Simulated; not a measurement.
# AsH2+ (triplet): trial inputs and their diagnosis at distance As1–H2 = 1.379 Å

3 inputs are run for AsH2+ (triplet) as typed; the log has to tell whether the result can be used and what must change.

Computed with an electronic-structure code, Gaussian basis. Level: the settings change from run to run.

14 further runs of the same task are left out: 12 that didn't finish, 2 set aside as unsound or not needed.

### 1 What is computed

The geometry derives from a PBE0/def2-TZVP stationary point (not a proven minimum). One bond is set to the value named and the two fragments are kept rigid. No spin-orbit coupling is included. The filled d shell of As may be among the frozen orbitals whatever the setting's name suggests; the logs give the count.

3 atoms, charge 1, spin multiplicity 3.

Atoms are counted from 1 here; the program's logs count them from 0.

Bond lengths: As1–H2 1.379 Å, As1–H3 1.511 Å. Angles: H2–As1–H3 122.3°.

Coordinates:

```xyz
3
charge 1, multiplicity 3
As    0.00000   -0.01826   -0.00152
H     0.00000    0.64679   -1.20956
H     0.00000    0.71063    1.32249
```

### 2 Attempt 1

Input file in.yaml:

```yaml
crystal:
  periodic: [false, false, false]
  atoms:
    - {symbol: As, position_ang: [0.000000, -0.018262, -0.001519]}
    - {symbol: H, position_ang: [0.000000, 0.646787, -1.209556]}
    - {symbol: H, position_ang: [0.000000, 0.710633, 1.322492]}
basis:
  gaussian: {orbitals: cc-pVDZ}
total_charge: 1
magnetization: {spin_polarized: false, initial_magnetization: 2}
correlation: {active_space: {window: {electrons: 2, orbitals: 1}}}
```

Started as:

```bash
> dft run in.yaml --threads 1 --pin off --events-out ev --progress --plain --max-ram 2393MiB
```

The log of the run:

```text
Functional definition: HF
  name "HF"
  cite "Fock, Z. Phys. 61, 126 (1930) doi:10.1007/BF01340294"
  parent pbe
  exchange = exact_x
  correlation = 0
415 factors; integrals over basis functions are off by at most 1.2e-3 eV
mean field evaluation 1: about -60815.9914 eV, gradient 7.5e0 eV
mean field evaluation 2: about -60815.9937 eV, gradient 7.5e0 eV
mean field evaluation 4: about -60816.4227 eV, gradient 4.5e-1 eV
mean field evaluation 8: about -60816.4264 eV, gradient 1.6e-6 eV
mean field -60816.42639412 eV, -2234.9624471295 hartree, gradient 2.4e-6 eV, S^2 2.000000; 0 other end points of the search recorded, 0 dependent functions left out
reference -60816.42639412 eV, -2234.9624471295 hartree; 18, 16 occupied and 19, 21 virtual orbitals, 415 factors
Error: 2 electrons in 1 orbitals form no window around the highest filled level of the reference
```

It took 0.98 s on 1 thread of Intel Xeon at 2.50GHz, shared host.

What is wrong: The run stopped with an error. The active window can't be built from these electrons and orbitals. Cure: choose counts that fit the spin, the electrons and the basis.

### 3 Attempt 2

Input file in.yaml:

```yaml
crystal:
  periodic: [false, false, false]
  atoms:
    - {symbol: As, position_ang: [0.000000, -0.018262, -0.001519]}
    - {symbol: H, position_ang: [0.000000, 0.646787, -1.209556]}
    - {symbol: H, position_ang: [0.000000, 0.710633, 1.322492]}
basis:
  gaussian: {orbitals: cc-pVDZ}
total_charge: 1
magnetization: {spin_polarized: false, initial_magnetization: 2}
correlation: {method: sc_nevpt2, electrons: outside_noble_gas, active_space: {window: {electrons: 4, orbitals: 4}, places: [1, 2]}}
```

Launched as before.

The log of the run:

```text
Error: invalid value for `correlation.active_space`: name one of window, places and ras
```

Run time: 0.04 s. Hardware: 1 thread of Intel Xeon at 2.50GHz, shared host.

Diagnosis: The run was refused. The active space is defined twice. Fix: keep one definition.

### 4 Attempt 3

Input file in.yaml:

```yaml
crystal:
  periodic: [false, false, false]
  atoms:
    - {symbol: As, position_ang: [0.000000, -0.034510, -0.002870]}
    - {symbol: H, position_ang: [0.000000, 1.222233, -2.285698]}
    - {symbol: H, position_ang: [0.000000, 1.342883, 2.499113]}
basis:
  gaussian: {orbitals: cc-pVDZ}
total_charge: 1
magnetization: {spin_polarized: true, initial_magnetization: 2}
hamiltonian: {xc: {name: r2SCAN}}
correlation: {method: bccd, electrons: all}
```

The command is unchanged.

The log of the run, cut to the lines that bear on the results:

```text
Functional definition: r2SCAN
  name "r2SCAN"
  cite "Furness, Kaplan, Ning, Perdew & Sun, J. Phys. Chem. Lett. 11, 8208 (2020) doi:10.1021/acs.jpclett.0c02405"
  cite "Furness, Kaplan, Ning, Perdew & Sun, J. Phys. Chem. Lett. 11, 9248 (2020) doi:10.1021/acs.jpclett.0c03077"
  parent r2scan
[...]
417 factors; integrals over basis functions are off by at most 7.8e-4 eV
[...]
mean field -60856.81418908 eV, -2236.4466712185 hartree, gradient 2.4e-6 eV, S^2 2.638578; 21 other end points of the search recorded, 0 dependent functions left out
reference -60811.81114088 eV, -2234.7928397014 hartree; 18, 16 occupied and 19, 21 virtual orbitals, 417 factors
second order -2.34312517 eV of doubles, -0.57249698 eV of singles
cycle   1  -3.17481858 eV  change   -2.6e-1 eV  update   6.5e-2
[...]
cycle  25  -3.43790940 eV  change    3.6e-6 eV  update   3.2e-5
Total energy: -60815.24905028 eV, -2234.9191805415 hartree
```

Wall time 52 s (1 thread of Intel Xeon at 2.50GHz, shared host).

What is wrong: The run converged, which proves nothing about the input. The coordinates are scaled by the bohr-ångström factor. The shortest distance is 2.61 Å, against 1.38 Å in the geometry of step 1. Its energy belongs to another geometry. To mend it, restore the coordinates in ångström.

### 5 How the runs ended

| attempt | level | ended | cause | time |
| --- | --- | --- | --- | --- |
| 1 | CASSCF(2,1)/cc-pVDZ | stopped by an error | the active window can't be built from these electrons and orbitals | 0.98 s |
| 2 | NEVPT2(4,4)/cc-pVDZ | refused | the active space is defined twice | 0.04 s |
| 3 | BCCD/cc-pVDZ | converged | the coordinates are scaled by the bohr-ångström factor | 52 s |

1 stopped by an error, 1 refused, 1 converged. The input that converges on a wrong geometry or spin is the dangerous one: no error points at it, so geometry and ⟨S²⟩ have to be checked.
